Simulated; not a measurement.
# GeP2H (quartet): CAM-B3LYP, wB97M-V, B2PLYP, RPA-PBE over vertical spin and charge gaps and displaced geometries, cc-pVDZ, part 2 of 3

Gaussian basis; cc-pVDZ, all electrons in the functionals, frozen cores in the correlation of double hybrids and RPA.

## (10) wB97M-V, charge 1, triplet

Contents of in.yaml:

```yaml
crystal:
  periodic: [false, false, false]
  atoms:
    - {symbol: Ge, position_ang: [0.000000, -0.153216, 1.323318]}
    - {symbol: P, position_ang: [0.000000, 0.855685, -0.731683]}
    - {symbol: P, position_ang: [0.000000, -0.512012, -2.264712]}
    - {symbol: H, position_ang: [0.000000, 0.480978, -3.290095]}
basis:
  gaussian: {orbitals: cc-pVDZ}
total_charge: 1
magnetization: {spin_polarized: true, initial_magnetization: 2}
hamiltonian: {xc: {name: wB97M-V}}
output: {orbitals: {seedname: orbitals}}
```

Run with:

```sh
> dft run in.yaml --threads 1 --pin off --events-out ev --progress --plain --max-ram 2393MiB
```

Log, shortened:

```text
Functional definition: wB97M-V
  name "wB97M-V"
  cite "Mardirossian & Head-Gordon, J. Chem. Phys. 144, 214110 (2016) doi:10.1063/1.4952647"
  cite "Becke, J. Chem. Phys. 107, 8554 (1997) doi:10.1063/1.475007"
  cite "Vydrov & Van Voorhis, J. Chem. Phys. 133, 244103 (2010) doi:10.1063/1.3521275"
  # Of w^i u^j: cxij and so on, Table III.
[...]
  gx(w, u) = 1 - cx + cx01*u + cx10*w
[...]
758 factors; integrals over basis functions are off by at most 1.2e-3 eV
204 factors; integrals over basis functions are off by at most 6.9e-6 eV
[...]
mean field -75097.17814488 eV, -2759.7703941289 hartree, gradient 1.9e-5 eV, S^2 2.062433; 4 other end points of the search recorded, 0 dependent functions left out
reference -75097.17817987 eV, -2759.7703954148 hartree; 32, 30 occupied and 36, 38 virtual orbitals, 758 factors
Total energy: -75097.17817987 eV, -2759.7703954148 hartree
```

It took 39 s on 1 thread of Arm Neoverse V1, shared host; peak memory 0.33 GiB.

From the report: ⟨S²⟩ of the determinant 2.062 (pure triplet: 2.00).

From charge 0, quartet: +678.7 kJ/mol.

## (11) wB97M-V, charge 1, quintet

in.yaml: that of step 10 with these lines changed.

```diff
@@ -10,4 +10,4 @@
 total_charge: 1
-magnetization: {spin_polarized: true, initial_magnetization: 2}
+magnetization: {spin_polarized: true, initial_magnetization: 4}
 hamiltonian: {xc: {name: wB97M-V}}
-output: {orbitals: {seedname: orbitals}}
+output: {forces: true, orbitals: {seedname: orbitals}}
```

Launched as before.

Log:

```text
Functional definition: wB97M-V
  name "wB97M-V"
  cite "Mardirossian & Head-Gordon, J. Chem. Phys. 144, 214110 (2016) doi:10.1063/1.4952647"
  cite "Becke, J. Chem. Phys. 107, 8554 (1997) doi:10.1063/1.475007"
  cite "Vydrov & Van Voorhis, J. Chem. Phys. 133, 244103 (2010) doi:10.1063/1.3521275"
  # Of w^i u^j: cxij and so on, Table III.
  parameter omega = 0.3/bohr
  parameter cx = 0.15
  parameter cx01 = 1.007
  parameter cx10 = 0.259
  parameter css00 = 0.443
  parameter css04 = -1.437
  parameter css10 = -4.535
  parameter css20 = -3.390
  parameter css43 = 4.278
  parameter cos00 = 1.000
  parameter cos10 = 1.358
  parameter cos20 = 2.924
  parameter cos21 = -8.812
  parameter cos60 = -1.390
  parameter cos61 = 9.142
  parameter b = 6.0
  parameter c = 0.01
  gx(w, u) = 1 - cx + cx01*u + cx10*w
  gss(w, u) = css00 + css04*u^4 + css10*w + css20*w^2 + css43*w^4*u^3
  gos(w, u) = cos00 + cos10*w + (cos20 + cos21*u)*w^2 + (cos60 + cos61*u)*w^6
  exchange = spin_sum(e_x_unif_sr(omega)*gx(b97_w, b97_u_x)) + cx*exact_x_sr(omega) + exact_x_lr(omega)
  correlation = spin_sum(e_c_pw_mod_same_spin*gss(b97_w, b97_u_same))
      + integral(e_c_pw_mod_opposite_spin*gos(b97_w_opposite, b97_u_opposite)) + vv10(b, c)
758 factors; integrals over basis functions are off by at most 1.2e-3 eV
204 factors; integrals over basis functions are off by at most 6.9e-6 eV
mean field evaluation 1: about -75092.1902 eV, gradient 1.5e1 eV
mean field evaluation 2: about -75092.6355 eV, gradient 1.5e1 eV
mean field evaluation 4: about -75094.4253 eV, gradient 6.7e-1 eV
mean field evaluation 8: about -75094.4837 eV, gradient 7.0e-2 eV
mean field evaluation 16: about -75094.4841 eV, gradient 5.6e-3 eV
mean field evaluation 32: about -75094.9277 eV, gradient 3.4e-2 eV
mean field evaluation 64: about -75094.7850 eV, gradient 1.8e0 eV
mean field -75094.92780605 eV, -2759.6876957021 hartree, gradient 1.8e-5 eV, S^2 6.006094; 6 other end points of the search recorded, 0 dependent functions left out
the calculation of the forces begins
reference -75094.92784020 eV, -2759.6876969572 hartree; 33, 29 occupied and 35, 39 virtual orbitals, 758 factors
Total energy: -75094.92784020 eV, -2759.6876969572 hartree
Atom 0 at     0.000000    -0.153216     1.323318 Å, force    -0.000000    -0.661515     1.520986 eV/Å
Atom 1 at     0.000000     0.855685    -0.731683 Å, force     0.000000     2.880759     1.182964 eV/Å
Atom 2 at     0.000000    -0.512012    -2.264712 Å, force    -0.000000    -2.269160    -2.530644 eV/Å
Atom 3 at     0.000000     0.480978    -3.290095 Å, force     0.000000     0.049915    -0.173307 eV/Å
Dipole moment:    -0.000000     0.168212    -0.403730 e Å
```

It took 67 s on 1 thread of Arm Neoverse V1, shared host; peak memory 0.34 GiB.

From the report: ⟨S²⟩ of the determinant 6.006 (pure quintet: 6.00).

From charge 0, quartet: +895.8 kJ/mol.

## (12) wB97M-V, displaced geometry v1

Contents of in.yaml:

```yaml
crystal:
  periodic: [false, false, false]
  atoms:
    - {symbol: Ge, position_ang: [-0.010162, -0.159243, 1.338326]}
    - {symbol: P, position_ang: [-0.010995, 0.833515, -0.727828]}
    - {symbol: P, position_ang: [0.036969, -0.474872, -2.303471]}
    - {symbol: H, position_ang: [-0.065808, 0.455304, -3.299051]}
basis:
  gaussian: {orbitals: cc-pVDZ}
magnetization: {spin_polarized: true, initial_magnetization: 3}
hamiltonian: {xc: {name: wB97M-V}}
output: {orbitals: {seedname: orbitals}}
```

Same command.

Log, shortened:

```text
Functional definition: wB97M-V
  name "wB97M-V"
  cite "Mardirossian & Head-Gordon, J. Chem. Phys. 144, 214110 (2016) doi:10.1063/1.4952647"
  cite "Becke, J. Chem. Phys. 107, 8554 (1997) doi:10.1063/1.475007"
  cite "Vydrov & Van Voorhis, J. Chem. Phys. 133, 244103 (2010) doi:10.1063/1.3521275"
  # Of w^i u^j: cxij and so on, Table III.
[...]
  gx(w, u) = 1 - cx + cx01*u + cx10*w
[...]
758 factors; integrals over basis functions are off by at most 1.1e-3 eV
204 factors; integrals over basis functions are off by at most 6.2e-6 eV
[...]
mean field -75104.14832732 eV, -2760.0265436088 hartree, gradient 4.1e-5 eV, S^2 3.780760; 6 other end points of the search recorded, 0 dependent functions left out
reference -75104.14836062 eV, -2760.0265448326 hartree; 33, 30 occupied and 35, 38 virtual orbitals, 758 factors
Total energy: -75104.14836062 eV, -2760.0265448326 hartree
```

Wall time 39 s (1 thread of Arm Neoverse V1, shared host); peak memory 0.33 GiB.

From the report: ⟨S²⟩ of the determinant 3.781 (pure quartet: 3.75).

From charge 0, quartet: +6.2 kJ/mol.

## (13) wB97M-V, displaced geometry v2

Contents of in.yaml:

```yaml
crystal:
  periodic: [false, false, false]
  atoms:
    - {symbol: Ge, position_ang: [0.057860, -0.149046, 1.319729]}
    - {symbol: P, position_ang: [-0.107014, 0.868229, -0.723678]}
    - {symbol: P, position_ang: [-0.030394, -0.531892, -2.264887]}
    - {symbol: H, position_ang: [0.052715, 0.405829, -3.272056]}
basis:
  gaussian: {orbitals: cc-pVDZ}
magnetization: {spin_polarized: true, initial_magnetization: 3}
hamiltonian: {xc: {name: wB97M-V}}
output: {orbitals: {seedname: orbitals}}
```

Launched as before.

Log, shortened:

```text
Functional definition: wB97M-V
  name "wB97M-V"
  cite "Mardirossian & Head-Gordon, J. Chem. Phys. 144, 214110 (2016) doi:10.1063/1.4952647"
  cite "Becke, J. Chem. Phys. 107, 8554 (1997) doi:10.1063/1.475007"
  cite "Vydrov & Van Voorhis, J. Chem. Phys. 133, 244103 (2010) doi:10.1063/1.3521275"
  # Of w^i u^j: cxij and so on, Table III.
[...]
  gx(w, u) = 1 - cx + cx01*u + cx10*w
[...]
758 factors; integrals over basis functions are off by at most 1.1e-3 eV
204 factors; integrals over basis functions are off by at most 6.5e-6 eV
[...]
mean field -75104.17660102 eV, -2760.0275826483 hartree, gradient 2.8e-5 eV, S^2 3.782389; 6 other end points of the search recorded, 0 dependent functions left out
reference -75104.17663432 eV, -2760.0275838718 hartree; 33, 30 occupied and 35, 38 virtual orbitals, 758 factors
Total energy: -75104.17663432 eV, -2760.0275838718 hartree
```

It took 39 s on 1 thread of Arm Neoverse V1, shared host; peak memory 0.33 GiB.

From the report: ⟨S²⟩ of the determinant 3.782 (pure quartet: 3.75).

From charge 0, quartet: +3.5 kJ/mol.

## (14) B2PLYP, charge 0, quartet

Contents of in.yaml:

```yaml
crystal:
  periodic: [false, false, false]
  atoms:
    - {symbol: Ge, position_ang: [0.000000, -0.153216, 1.323318]}
    - {symbol: P, position_ang: [0.000000, 0.855685, -0.731683]}
    - {symbol: P, position_ang: [0.000000, -0.512012, -2.264712]}
    - {symbol: H, position_ang: [0.000000, 0.480978, -3.290095]}
basis:
  gaussian: {orbitals: cc-pVDZ}
magnetization: {spin_polarized: true, initial_magnetization: 3}
hamiltonian: {xc: {name: B2PLYP}}
correlation: {electrons: outside_noble_gas}
```

Same command.

Log, shortened:

```text
Functional definition: B2PLYP
  name "B2PLYP"
  cite "Grimme, J. Chem. Phys. 124, 034108 (2006) doi:10.1063/1.2148954"
  cite "Becke, Phys. Rev. A 38, 3098 (1988) doi:10.1103/PhysRevA.38.3098"
  cite "Lee, Yang & Parr, Phys. Rev. B 37, 785 (1988) doi:10.1103/PhysRevB.37.785"
[...]
758 factors; integrals over basis functions are off by at most 1.2e-3 eV
[...]
mean field -75087.41057596 eV, -2759.4114425916 hartree, gradient 5.9e-6 eV, S^2 3.809251; 6 other end points of the search recorded, 0 dependent functions left out
24 core orbitals not correlated: weight in the atoms' cores, before any rotation towards them, 0.999 or more for the frozen orbitals, at most 0.000 for the correlated occupied ones
reference -75087.41071810 eV, -2759.4114478153 hartree; 9, 6 occupied and 35, 38 virtual orbitals, 758 factors
second order -9.66750017 eV of doubles, -0.00000000 eV of singles
Total energy: -75090.02094315 eV, -2759.5073718164 hartree
```

Wall time 11 s (1 thread of Arm Neoverse V1, shared host).

From the report: ⟨S²⟩ of the determinant 3.809 (pure quartet: 3.75).

## (15) B2PLYP, charge 0, doublet

in.yaml: that of step 14 with these lines changed.

```diff
@@ -9,3 +9,3 @@
   gaussian: {orbitals: cc-pVDZ}
-magnetization: {spin_polarized: true, initial_magnetization: 3}
+magnetization: {spin_polarized: true, initial_magnetization: 1}
 hamiltonian: {xc: {name: B2PLYP}}
```

Same command.

Log, shortened:

```text
Functional definition: B2PLYP
  name "B2PLYP"
  cite "Grimme, J. Chem. Phys. 124, 034108 (2006) doi:10.1063/1.2148954"
  cite "Becke, Phys. Rev. A 38, 3098 (1988) doi:10.1103/PhysRevA.38.3098"
  cite "Lee, Yang & Parr, Phys. Rev. B 37, 785 (1988) doi:10.1103/PhysRevB.37.785"
[...]
758 factors; integrals over basis functions are off by at most 1.2e-3 eV
[...]
mean field -75088.54516951 eV, -2759.4531381357 hartree, gradient 4.0e-6 eV, S^2 0.895312; 5 other end points of the search recorded, 0 dependent functions left out
24 core orbitals not correlated: weight in the atoms' cores, before any rotation towards them, 0.999 or more for the frozen orbitals, at most 0.000 for the correlated occupied ones
reference -75088.54531219 eV, -2759.4531433788 hartree; 8, 7 occupied and 36, 37 virtual orbitals, 758 factors
second order -9.90703299 eV of doubles, -0.00000000 eV of singles
Total energy: -75091.22021110 eV, -2759.5514441006 hartree
```

It took 14 s on 1 thread of Arm Neoverse V1, shared host.

From the report: ⟨S²⟩ of the determinant 0.895 (pure doublet: 0.75).

From charge 0, quartet: -115.7 kJ/mol.

## (16) B2PLYP, charge 0, sextet

in.yaml: that of step 15 with these lines changed.

```diff
@@ -9,3 +9,3 @@
   gaussian: {orbitals: cc-pVDZ}
-magnetization: {spin_polarized: true, initial_magnetization: 1}
+magnetization: {spin_polarized: true, initial_magnetization: 5}
 hamiltonian: {xc: {name: B2PLYP}}
```

The command is unchanged.

Log, shortened:

```text
Functional definition: B2PLYP
  name "B2PLYP"
  cite "Grimme, J. Chem. Phys. 124, 034108 (2006) doi:10.1063/1.2148954"
  cite "Becke, Phys. Rev. A 38, 3098 (1988) doi:10.1103/PhysRevA.38.3098"
  cite "Lee, Yang & Parr, Phys. Rev. B 37, 785 (1988) doi:10.1103/PhysRevB.37.785"
[...]
758 factors; integrals over basis functions are off by at most 1.2e-3 eV
[...]
mean field -75084.77899434 eV, -2759.3147337509 hartree, gradient 6.6e-6 eV, S^2 8.767039; 2 other end points of the search recorded, 0 dependent functions left out
24 core orbitals not correlated: weight in the atoms' cores, before any rotation towards them, 0.999 or more for the frozen orbitals, at most 0.000 for the correlated occupied ones
reference -75084.77913546 eV, -2759.3147389368 hartree; 10, 5 occupied and 34, 39 virtual orbitals, 758 factors
second order -8.06914572 eV of doubles, -0.00000000 eV of singles
Total energy: -75086.95780480 eV, -2759.3948035584 hartree
```

Wall time 8 s (1 thread of Arm Neoverse V1, shared host).

From the report: ⟨S²⟩ of the determinant 8.767 (pure sextet: 8.75).

From charge 0, quartet: +295.5 kJ/mol.

## (17) B2PLYP, charge 1, triplet

in.yaml: that of step 16 with these lines changed.

```diff
@@ -9,3 +9,4 @@
   gaussian: {orbitals: cc-pVDZ}
-magnetization: {spin_polarized: true, initial_magnetization: 5}
+total_charge: 1
+magnetization: {spin_polarized: true, initial_magnetization: 2}
 hamiltonian: {xc: {name: B2PLYP}}
```

The command is unchanged.

Log, shortened:

```text
Functional definition: B2PLYP
  name "B2PLYP"
  cite "Grimme, J. Chem. Phys. 124, 034108 (2006) doi:10.1063/1.2148954"
  cite "Becke, Phys. Rev. A 38, 3098 (1988) doi:10.1103/PhysRevA.38.3098"
  cite "Lee, Yang & Parr, Phys. Rev. B 37, 785 (1988) doi:10.1103/PhysRevB.37.785"
[...]
758 factors; integrals over basis functions are off by at most 1.2e-3 eV
[...]
mean field -75080.51489974 eV, -2759.1580311647 hartree, gradient 1.8e-6 eV, S^2 2.131092; 7 other end points of the search recorded, 0 dependent functions left out
24 core orbitals not correlated: weight in the atoms' cores, before any rotation towards them, 1.000 or more for the frozen orbitals, at most 0.000 for the correlated occupied ones
reference -75080.51504072 eV, -2759.1580363457 hartree; 8, 6 occupied and 36, 38 virtual orbitals, 758 factors
second order -9.40372281 eV of doubles, -0.00000000 eV of singles
Total energy: -75083.05404588 eV, -2759.2513430643 hartree
```

It took 24 s on 1 thread of Arm Neoverse V1, shared host; peak memory 0.25 GiB.

From the report: ⟨S²⟩ of the determinant 2.131 (pure triplet: 2.00).

From charge 0, quartet: +672.2 kJ/mol.

## (18) B2PLYP, charge 1, quintet

in.yaml: that of step 17 with these lines changed.

```diff
@@ -10,3 +10,3 @@
 total_charge: 1
-magnetization: {spin_polarized: true, initial_magnetization: 2}
+magnetization: {spin_polarized: true, initial_magnetization: 4}
 hamiltonian: {xc: {name: B2PLYP}}
```

Launched as before.

Log, shortened:

```text
Functional definition: B2PLYP
  name "B2PLYP"
  cite "Grimme, J. Chem. Phys. 124, 034108 (2006) doi:10.1063/1.2148954"
  cite "Becke, Phys. Rev. A 38, 3098 (1988) doi:10.1103/PhysRevA.38.3098"
  cite "Lee, Yang & Parr, Phys. Rev. B 37, 785 (1988) doi:10.1103/PhysRevB.37.785"
[...]
758 factors; integrals over basis functions are off by at most 1.2e-3 eV
[...]
mean field -75078.61590371 eV, -2759.0882443477 hartree, gradient 1.6e-6 eV, S^2 6.015246; 8 other end points of the search recorded, 0 dependent functions left out
24 core orbitals not correlated: weight in the atoms' cores, before any rotation towards them, 0.999 or more for the frozen orbitals, at most 0.000 for the correlated occupied ones
reference -75078.61604671 eV, -2759.0882496027 hartree; 9, 5 occupied and 35, 39 virtual orbitals, 758 factors
second order -8.01528578 eV of doubles, -0.00000000 eV of singles
Total energy: -75080.78017387 eV, -2759.1677798090 hartree
```

It took 17 s on 1 thread of Arm Neoverse V1, shared host.

From the report: ⟨S²⟩ of the determinant 6.015 (pure quintet: 6.00).

From charge 0, quartet: +891.6 kJ/mol.

(Continued in part 3 of 3.)
